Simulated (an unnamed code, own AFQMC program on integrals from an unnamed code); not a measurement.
**ZrN (quartet): quantum Monte Carlo beside coupled cluster at distance Zr1–N2 = 4.787 Å, def2-SVP**

Aim: compute ZrN (quartet) with auxiliary-field quantum Monte Carlo on the same integrals as coupled cluster, and set the energies side by side.

Program: unnamed code, Gaussian basis, and an in-house AFQMC program on its integrals; all values are calculated. Level of theory: def2-SVP, frozen cores. These are calculated values, not measurements.

To be run: PBE (unrestricted); r2SCAN (unrestricted); PBE0 (unrestricted); B3LYP (unrestricted); B2PLYP (unrestricted); CCSD(T) on UHF; CCSDT(Q) on UHF; Phaseless AFQMC, CISD trial on UHF; Phaseless AFQMC, single-determinant trial on UHF; CCSD(T) on ROHF; Phaseless AFQMC, CISD trial on ROHF; Phaseless AFQMC, single-determinant trial on ROHF.

5 further runs of the same task are left out: 1 for a known fault of the program, 4 that didn't finish.

### 1 The system

The geometry derives from a PBE0/def2-TZVP stationary point (not a proven minimum). One bond is set to the value named and the two fragments are kept rigid. No spin-orbit coupling is included. Elements past krypton take def2 core potentials.

2 atoms, charge 0, spin multiplicity 4.

Atoms are counted from 1 here; the program's logs count them from 0.

No contacts short enough for the rule that draws bonds.

### 2 PBE (unrestricted)

in.yaml reads:

```yaml
crystal:
  periodic: [false, false, false]
  atoms:
    - {symbol: Zr, position_ang: [0.000000, 0.000000, 0.000000]}
    - {symbol: N, position_ang: [0.000000, 0.000000, 4.787000]}
basis:
  gaussian: {orbitals: def2-SVP}
magnetization: {spin_polarized: true, initial_magnetization: 3}
hamiltonian: {xc: {name: PBE}}
output: {orbitals: {seedname: orbitals}}
```

Started as:

```bash
$ dft run in.yaml --threads 1 --pin off --events-out ev --progress --plain --max-ram 1382MiB
```

The log of the run, shortened:

```text
Functional definition: PBE
  name "PBE"
  cite "Perdew, Burke & Ernzerhof, Phys. Rev. Lett. 77, 3865 (1996) doi:10.1103/PhysRevLett.77.3865"
  parent pbe
[...]
450 factors; their error is unknown
[...]
mean field -2757.86939416 eV, -101.3498308845 hartree, gradient 5.8e-6 eV, S^2 5.245503; 46 other end points of the search recorded, 0 dependent functions left out
reference -2757.86943068 eV, -101.3498322264 hartree; 11, 8 occupied and 34, 37 virtual orbitals, 450 factors
Total energy: -2757.86943068 eV, -101.3498322264 hartree
```

Run time: 85 s. Hardware: 1 thread of Arm Neoverse V2, shared host.

From the report: ⟨S²⟩ of the determinant 5.246 (pure quartet: 3.75). The determinant is far from a pure spin state, so its energy mixes those of several spin states (harmless only where they are near-degenerate, as at dissociation).

### 3 r2SCAN (unrestricted)

Edit in.yaml of step 2 so:

```diff
@@ -8,3 +8,2 @@
 magnetization: {spin_polarized: true, initial_magnetization: 3}
-hamiltonian: {xc: {name: PBE}}
-output: {orbitals: {seedname: orbitals}}
+hamiltonian: {xc: {name: r2SCAN}}
```

The command is unchanged.

The log of the run, shortened:

```text
Functional definition: r2SCAN
  name "r2SCAN"
  cite "Furness, Kaplan, Ning, Perdew & Sun, J. Phys. Chem. Lett. 11, 8208 (2020) doi:10.1021/acs.jpclett.0c02405"
  cite "Furness, Kaplan, Ning, Perdew & Sun, J. Phys. Chem. Lett. 11, 9248 (2020) doi:10.1021/acs.jpclett.0c03077"
  parent r2scan
[...]
450 factors; their error is unknown
[...]
mean field -2759.54041653 eV, -101.4112398239 hartree, gradient 1.3e-6 eV, S^2 5.421256; 39 other end points of the search recorded, 0 dependent functions left out
reference -2759.54044323 eV, -101.4112408048 hartree; 11, 8 occupied and 34, 37 virtual orbitals, 450 factors
Total energy: -2759.54044323 eV, -101.4112408048 hartree
```

Run time: 3.6 min. Hardware: 1 thread of Arm Neoverse V2, shared host.

From the report: ⟨S²⟩ of the determinant 5.421 (pure quartet: 3.75). The determinant is far from a pure spin state, so its energy mixes those of several spin states (harmless only where they are near-degenerate, as at dissociation).

### 4 PBE0 (unrestricted)

Edit in.yaml of step 3 so:

```diff
@@ -8,2 +8,3 @@
 magnetization: {spin_polarized: true, initial_magnetization: 3}
-hamiltonian: {xc: {name: r2SCAN}}
+hamiltonian: {xc: {name: PBE0}}
+output: {orbitals: {seedname: orbitals}}
```

The command is unchanged.

The log of the run, shortened:

```text
Functional definition: PBE0
  name "PBE0"
  cite "Adamo & Barone, J. Chem. Phys. 110, 6158 (1999) doi:10.1063/1.478522"
  cite "Perdew, Burke & Ernzerhof, Phys. Rev. Lett. 77, 3865 (1996) doi:10.1103/PhysRevLett.77.3865"
  parent pbe
[...]
470 factors; integrals over basis functions are off by at most 4.7e-4 eV
[...]
mean field -2757.62905390 eV, -101.3409985427 hartree, gradient 6.7e-6 eV, S^2 5.230963; 33 other end points of the search recorded, 0 dependent functions left out
reference -2757.62908105 eV, -101.3409995404 hartree; 11, 8 occupied and 34, 37 virtual orbitals, 470 factors
Total energy: -2757.62908105 eV, -101.3409995404 hartree
```

Wall time 77 s (1 thread of Arm Neoverse V2, shared host).

From the report: ⟨S²⟩ of the determinant 5.231 (pure quartet: 3.75). The determinant is far from a pure spin state, so its energy mixes those of several spin states (harmless only where they are near-degenerate, as at dissociation).

### 5 B3LYP (unrestricted)

Edit in.yaml of step 4 so:

```diff
@@ -8,3 +8,2 @@
 magnetization: {spin_polarized: true, initial_magnetization: 3}
-hamiltonian: {xc: {name: PBE0}}
-output: {orbitals: {seedname: orbitals}}
+hamiltonian: {xc: {name: B3LYP}}
```

Same command.

The log of the run, shortened:

```text
Functional definition: B3LYP
  name "B3LYP"
  cite "Stephens, Devlin, Chabalowski & Frisch, J. Phys. Chem. 98, 11623 (1994) doi:10.1021/j100096a001"
  cite "Becke, Phys. Rev. A 38, 3098 (1988) doi:10.1103/PhysRevA.38.3098"
  cite "Lee, Yang & Parr, Phys. Rev. B 37, 785 (1988) doi:10.1103/PhysRevB.37.785"
  cite "Vosko, Wilk & Nusair, Can. J. Phys. 58, 1200 (1980) doi:10.1139/p80-159"
[...]
470 factors; integrals over basis functions are off by at most 4.7e-4 eV
[...]
mean field -2760.15504712 eV, -101.4338270814 hartree, gradient 4.4e-6 eV, S^2 5.109383; 22 other end points of the search recorded, 0 dependent functions left out
reference -2760.15524521 eV, -101.4338343612 hartree; 11, 8 occupied and 34, 37 virtual orbitals, 470 factors
Total energy: -2760.15524521 eV, -101.4338343612 hartree
```

Wall time 78 s (1 thread of Arm Neoverse V2, shared host).

From the report: ⟨S²⟩ of the determinant 5.109 (pure quartet: 3.75). The determinant is far from a pure spin state, so its energy mixes those of several spin states (harmless only where they are near-degenerate, as at dissociation).

### 6 B2PLYP (unrestricted)

Edit in.yaml of step 5 so:

```diff
@@ -8,2 +8,3 @@
 magnetization: {spin_polarized: true, initial_magnetization: 3}
-hamiltonian: {xc: {name: B3LYP}}
+hamiltonian: {xc: {name: B2PLYP}}
+correlation: {electrons: outside_noble_gas}
```

The command is unchanged.

The log of the run, shortened:

```text
Functional definition: B2PLYP
  name "B2PLYP"
  cite "Grimme, J. Chem. Phys. 124, 034108 (2006) doi:10.1063/1.2148954"
  cite "Becke, Phys. Rev. A 38, 3098 (1988) doi:10.1103/PhysRevA.38.3098"
  cite "Lee, Yang & Parr, Phys. Rev. B 37, 785 (1988) doi:10.1103/PhysRevB.37.785"
[...]
470 factors; integrals over basis functions are off by at most 4.7e-4 eV
[...]
mean field -2753.14334790 eV, -101.1761518877 hartree, gradient 2.3e-10 eV, S^2 4.772024; 24 other end points of the search recorded, 0 dependent functions left out
5 core orbitals not correlated: weight in the atoms' cores, before any rotation towards them, 1.000 or more for the frozen orbitals, at most 0.000 for the correlated occupied ones
reference -2753.14347120 eV, -101.1761564188 hartree; 6, 3 occupied and 34, 37 virtual orbitals, 470 factors
second order -3.62610250 eV of doubles, -0.00000000 eV of singles
Total energy: -2754.12251887 eV, -101.2121357572 hartree
```

Run time: 2.7 min. Hardware: 1 thread of Arm Neoverse V2, shared host.

From the report: ⟨S²⟩ of the determinant 4.772 (pure quartet: 3.75). The determinant is far from a pure spin state, so its energy mixes those of several spin states (harmless only where they are near-degenerate, as at dissociation).

### 7 CCSD(T) on UHF

Edit in.yaml of step 6 so:

```diff
@@ -8,3 +8,2 @@
 magnetization: {spin_polarized: true, initial_magnetization: 3}
-hamiltonian: {xc: {name: B2PLYP}}
-correlation: {electrons: outside_noble_gas}
+correlation: {method: ccsd_t, electrons: outside_noble_gas, hamiltonian_folder: ham}
```

The command is unchanged.

The log of the run, shortened:

```text
Functional definition: HF
  name "HF"
  cite "Fock, Z. Phys. 61, 126 (1930) doi:10.1007/BF01340294"
  parent pbe
[...]
470 factors; integrals over basis functions are off by at most 4.7e-4 eV
[...]
mean field -2741.49182706 eV, -100.7479663946 hartree, gradient 3.7e-10 eV, S^2 5.134465; 92 other end points of the search recorded, 0 dependent functions left out
determinant -2741.49182706 eV, -100.7479663946 hartree, with singles and doubles -2745.21376389 eV, -100.8847450503 hartree
determinant -2741.49050902 eV, -100.7479179574 hartree, with singles and doubles -2745.21366979 eV, -100.8847415921 hartree
determinant -2741.48501266 eV, -100.7477159701 hartree, with singles and doubles -2745.21100835 eV, -100.8846437861 hartree
determinant -2741.47228225 eV, -100.7472481359 hartree, with singles and doubles -2745.27513109 eV, -100.8870002533 hartree
[...]
determinant -2740.94269476 eV, -100.7277861549 hartree, with singles and doubles -2744.93688590 eV, -100.8745699716 hartree
determinant -2740.94029701 eV, -100.7276980389 hartree, with singles and doubles -2744.93575423 eV, -100.8745283837 hartree
determinant -2740.93986871 eV, -100.7276822995 hartree, with singles and doubles -2744.94220091 eV, -100.8747652949 hartree
5 core orbitals not correlated: weight in the atoms' cores, before any rotation towards them, 0.999 or more for the frozen orbitals, at most 0.000 for the correlated occupied ones
reference -2741.46755825 eV, -100.7470745322 hartree; 6, 3 occupied and 34, 37 virtual orbitals, 470 factors
second order -2.92958042 eV of doubles, -0.00000000 eV of singles
cycle   1  -3.88903877 eV  change    3.3e-6 eV  update   5.7e-6
[...]
cycle   6  -3.88901039 eV  change    4.9e-6 eV  update   1.8e-6
perturbative correction -0.13144638 eV, -0.0048305652 hartree
Total energy: -2745.48801501 eV, -100.8948235930 hartree
```

Run time: 54 s. Hardware: 1 thread of Arm Neoverse V2, shared host.

From the report: ⟨S²⟩ of the determinant 4.762 (pure quartet: 3.75); correlation -4.0205 eV; T1 0.024; largest double amplitude 0.31. The determinant is far from a pure spin state, so its energy mixes those of several spin states (harmless only where they are near-degenerate, as at dissociation).

This run also writes the integrals to the folder ham.

### 8 CCSDT(Q) on UHF

Edit in.yaml of step 7 so:

```diff
@@ -8,2 +8,2 @@
 magnetization: {spin_polarized: true, initial_magnetization: 3}
-correlation: {method: ccsd_t, electrons: outside_noble_gas, hamiltonian_folder: ham}
+correlation: {method: ccsdt_q, electrons: outside_noble_gas}
```

Same command.

The log of the run, shortened:

```text
Functional definition: HF
  name "HF"
  cite "Fock, Z. Phys. 61, 126 (1930) doi:10.1007/BF01340294"
  parent pbe
[...]
753 factors; integrals over basis functions are off by at most 1.2e-7 eV
[...]
mean field -2741.49183506 eV, -100.7479666884 hartree, gradient 1.9e-10 eV, S^2 5.134460; 89 other end points of the search recorded, 0 dependent functions left out
determinant -2741.49183506 eV, -100.7479666884 hartree, with singles and doubles -2745.21378991 eV, -100.8847460065 hartree
determinant -2741.49052489 eV, -100.7479185405 hartree, with singles and doubles -2745.21370033 eV, -100.8847427145 hartree
determinant -2741.48504470 eV, -100.7477171475 hartree, with singles and doubles -2745.21104812 eV, -100.8846452475 hartree
determinant -2741.47229107 eV, -100.7472484603 hartree, with singles and doubles -2745.27515888 eV, -100.8870012745 hartree
[...]
determinant -2740.94271932 eV, -100.7277870572 hartree, with singles and doubles -2744.93697035 eV, -100.8745730752 hartree
determinant -2740.94032473 eV, -100.7276990578 hartree, with singles and doubles -2744.93569055 eV, -100.8745260436 hartree
determinant -2740.93989260 eV, -100.7276831772 hartree, with singles and doubles -2744.94225930 eV, -100.8747674407 hartree
5 core orbitals not correlated: weight in the atoms' cores, before any rotation towards them, 0.999 or more for the frozen orbitals, at most 0.000 for the correlated occupied ones
reference -2741.46756732 eV, -100.7470748654 hartree; 6, 3 occupied and 34, 37 virtual orbitals, 753 factors
second order -2.92960388 eV of doubles, -0.00000000 eV of singles
cycle   1  -3.48615613 eV  change   -5.6e-1 eV  update   7.7e-2
[...]
cycle  49  -4.11567877 eV  change   -5.7e-8 eV  update   9.7e-7
perturbative correction -0.00885964 eV, -0.0003255856 hartree
WARN: these amplitudes may be one of several solutions (largest doubles amplitude 0.52, level shift 0.00 eV)
Total energy: -2745.59210572 eV, -100.8986488561 hartree
```

It took 2.5 min on 1 thread of Arm Neoverse V2, shared host; peak memory 0.36 GiB.

From the report: ⟨S²⟩ of the determinant 4.762 (pure quartet: 3.75); correlation -4.1245 eV; T1 0.028; largest double amplitude 0.52. The determinant is far from a pure spin state, so its energy mixes those of several spin states (harmless only where they are near-degenerate, as at dissociation). The report flags that the cluster equations may have other roots.

### 9 Phaseless AFQMC, CISD trial on UHF

It reads the integrals that the CCSD(T) run on this determinant wrote.

Started as:

```bash
$ afqmc ham --method phaseless --trial cisd --walkers 60 --populations 1 --least-time 40 --time-step 0.005 --steps-per-block 50 --equilibration-blocks 40 --max-blocks 300 --target-error 0.00072 --factor-cut 1e-05 --start spin_pure --seed 8883 --release-times 0.24,0.6,1.2,2,3,4.2 --release-step 0.04 --release-every 4 --taylor-order 6
```

The log of the run:

```text
orbitals 40  electrons 6 3  factors 274 of 470
reference energy -100.74707453 Eh
CCSD correlation -0.14291850 Eh in 25 cycles, weight of the determinant in the CISD state 0.7757
energy of the start -100.889479 Eh
 block  time / (1/Eh)  mean weight  energy / Eh
     1     0.250  0.9991  -100.888531
     2     0.500  0.9992  -100.888751
     3     0.750  0.9995  -100.888871
     4     1.000  1.0010  -100.889245
     5     1.250  0.9996  -100.890793
     6     1.500  0.9991  -100.889979
     7     1.750  0.9991  -100.889793
     8     2.000  0.9996  -100.888885
     9     2.250  0.9985  -100.890494
    10     2.500  1.0001  -100.890805
    11     2.750  1.0009  -100.891990
    16     4.000  0.9992  -100.891716
    21     5.250  1.0011  -100.894188
    26     6.500  1.0005  -100.892695
    31     7.750  1.0008  -100.893435
    36     9.000  0.9996  -100.891969
    41    10.250  0.9993  -100.892824
    46    11.500  1.0024  -100.897945
    51    12.750  0.9999  -100.891040
    56    14.000  1.0004  -100.892622
    61    15.250  1.0022  -100.896973
    66    16.500  0.9977  -100.890883
    71    17.750  1.0004  -100.891295
    76    19.000  1.0008  -100.894651
    81    20.250  0.9984  -100.892841
    86    21.500  1.0000  -100.893910
    91    22.750  1.0024  -100.895276
    96    24.000  0.9992  -100.891327
   101    25.250  0.9993  -100.901538
   106    26.500  0.9978  -100.900319
   111    27.750  0.9988  -100.890351
   116    29.000  1.0018  -100.895581
   121    30.250  0.9992  -100.891112
   126    31.500  1.0016  -100.891101
   131    32.750  0.9955  -100.893033
   136    34.000  1.0014  -100.891803
   141    35.250  1.0015  -100.894893
   146    36.500  1.0019  -100.896232
   151    37.750  1.0002  -100.889959
   156    39.000  1.0014  -100.894506
   161    40.250  1.0016  -100.889589
   166    41.500  1.0007  -100.892547
   171    42.750  1.0013  -100.901349
   176    44.000  0.9987  -100.895600
   181    45.250  0.9994  -100.898001
   186    46.500  1.0035  -100.895438
   191    47.750  1.0011  -100.896237
   196    49.000  0.9964  -100.893821
blocks merged  error / Eh  count
     1  0.000320  160
     2  0.000372  80
     4  0.000435  40
     8  0.000365  20
    16  0.000417  10
released: time / (1/Eh)  energy / Eh  error  mean overlap
  0.24  -100.893776  0.000691  0.9996
  0.60  -100.894123  0.000773  0.9958
  1.20  -100.893822  0.000877  0.9737
  2.00  -100.894686  0.001136  0.9764
  3.00  -100.897273  0.002204  0.9310
  4.20  -100.896353  0.002217  1.0398
energy -100.893736 +/- 0.000435 Eh
```

Energy -2745.4584 ± 0.0118 eV. Caveats: constraint bias not in the error.

### 10 Phaseless AFQMC, single-determinant trial on UHF

It reads the integrals that the CCSD(T) run on this determinant wrote.

Started as:

```bash
$ afqmc ham --method phaseless --trial hf --walkers 120 --populations 1 --least-time 40 --time-step 0.005 --steps-per-block 20 --equilibration-blocks 160 --max-blocks 600 --target-error 0.00216 --factor-cut 1e-05 --start spin_pure --seed 8916 --taylor-order 6
```

The log of the run:

```text
orbitals 40  electrons 6 3  factors 274 of 470
reference energy -100.74707453 Eh
CCSD correlation -0.14291850 Eh in 25 cycles, weight of the determinant in the CISD state 0.7757
energy of the start -100.747274 Eh
 block  time / (1/Eh)  mean weight  energy / Eh
     1     0.100  1.0001  -100.772920
     2     0.200  1.0002  -100.795281
     3     0.300  1.0021  -100.806113
     4     0.400  0.9998  -100.821235
     5     0.500  1.0012  -100.826592
     6     0.600  1.0002  -100.836979
     7     0.700  1.0009  -100.845502
     8     0.800  1.0008  -100.860023
     9     0.900  0.9997  -100.868301
    10     1.000  0.9995  -100.863845
    15     1.500  0.9987  -100.872858
    29     2.900  0.9996  -100.885529
    43     4.300  1.0001  -100.866806
    57     5.700  0.9993  -100.892218
    71     7.100  1.0005  -100.895019
    85     8.500  0.9999  -100.892609
    99     9.900  0.9994  -100.893650
   113    11.300  1.0011  -100.896014
   127    12.700  0.9991  -100.890955
   141    14.100  1.0006  -100.895878
   155    15.500  1.0009  -100.872510
   169    16.900  0.9992  -100.875476
   183    18.300  1.0001  -100.867507
   197    19.700  0.9997  -100.877144
   211    21.100  1.0010  -100.881559
   225    22.500  0.9993  -100.869982
   239    23.900  0.9988  -100.887378
   253    25.300  0.9995  -100.873688
   267    26.700  0.9993  -100.882651
   281    28.100  1.0010  -100.883666
   295    29.500  1.0001  -100.886739
   309    30.900  1.0016  -100.890326
   323    32.300  1.0001  -100.868806
   337    33.700  0.9997  -100.885087
   351    35.100  0.9989  -100.865044
   365    36.500  1.0000  -100.872240
   379    37.900  1.0017  -100.868219
   393    39.300  1.0003  -100.883030
   407    40.700  0.9998  -100.887316
   421    42.100  1.0005  -100.858766
   435    43.500  0.9925  -100.862261
   449    44.900  1.0008  -100.869449
   463    46.300  0.9986  -100.889931
   477    47.700  0.9988  -100.893697
   491    49.100  1.0011  -100.883473
   505    50.500  0.9989  -100.893493
   519    51.900  1.0005  -100.889187
   533    53.300  0.9979  -100.885221
   547    54.700  1.0017  -100.893948
blocks merged  error / Eh  count
     1  0.000614  400
     2  0.000828  200
     4  0.001082  100
     8  0.001331  50
    16  0.001592  25
    32  0.002189  12
energy -100.883064 +/- 0.001592 Eh
```

Energy -2745.1680 ± 0.0433 eV. Caveats: constraint bias not in the error. The error still grows with block length (0.0362 to 0.0596 eV), so the bar may be too small.

### 11 CCSD(T) on ROHF

in.yaml reads:

```yaml
crystal:
  periodic: [false, false, false]
  atoms:
    - {symbol: Zr, position_ang: [0.000000, 0.000000, 0.000000]}
    - {symbol: N, position_ang: [0.000000, 0.000000, 4.787000]}
basis:
  gaussian: {orbitals: def2-SVP}
magnetization: {spin_polarized: false, initial_magnetization: 3}
correlation: {method: ccsd_t, electrons: outside_noble_gas, hamiltonian_folder: ham}
```

Started as:

```bash
$ dft run in.yaml --threads 1 --pin off --events-out ev --progress --plain --max-ram 1382MiB
```

The log of the run, shortened:

```text
Functional definition: HF
  name "HF"
  cite "Fock, Z. Phys. 61, 126 (1930) doi:10.1007/BF01340294"
  parent pbe
[...]
470 factors; integrals over basis functions are off by at most 4.7e-4 eV
[...]
mean field -2740.20629595 eV, -100.7007239975 hartree, gradient 1.0e-6 eV, S^2 3.750000; 43 other end points of the search recorded, 0 dependent functions left out
[...]
determinant -2740.20629595 eV, -100.7007239975 hartree, with singles and doubles -2744.51854367 eV, -100.8591961784 hartree
determinant -2740.20172792 eV, -100.7005561257 hartree, with singles and doubles -2744.51548962 eV, -100.8590839443 hartree
determinant -2740.13136186 eV, -100.6979702204 hartree, with singles and doubles -2744.49705089 eV, -100.8584063333 hartree
determinant -2740.12976038 eV, -100.6979113673 hartree, with singles and doubles -2744.49444101 eV, -100.8583104220 hartree
[...]
determinant -2740.13136186 eV, -100.6979702204 hartree, with singles and doubles -2744.55806572 eV, -100.8606485870 hartree
determinant -2740.12976038 eV, -100.6979113673 hartree, with singles and doubles -2744.55465777 eV, -100.8605233471 hartree
unrestricted determinant -2741.49182706 eV, -100.7479663946 hartree, S^2 5.1345
5 core orbitals not correlated: weight in the atoms' cores, before any rotation towards them, 1.000 or more for the frozen orbitals, at most 0.000 for the correlated occupied ones
reference -2740.20629595 eV, -100.7007239975 hartree; 6, 3 occupied and 34, 37 virtual orbitals, 470 factors
second order -3.16896358 eV of doubles, -0.06117771 eV of singles
cycle   1  -4.38113351 eV  change    3.2e-6 eV  update   8.9e-6
[...]
cycle  12  -4.38110102 eV  change    3.0e-6 eV  update   6.6e-6
perturbative correction -0.22084546 eV, -0.0081159210 hartree
WARN: in the space of 9 natural orbitals, full CI finds another state of this spin 0.724 eV below this run's state, or below the method's energy where it doesn't find this run's state
Total energy: -2744.80824243 eV, -100.8698424115 hartree
```

Run time: 29 s. Hardware: 1 thread of Arm Neoverse V2, shared host.

From the report: correlation -4.6019 eV; T1 0.032; largest double amplitude 0.38. The report marks this result as in doubt.

This run also writes the integrals to the folder ham.

(Continued in part 2 of 2.)
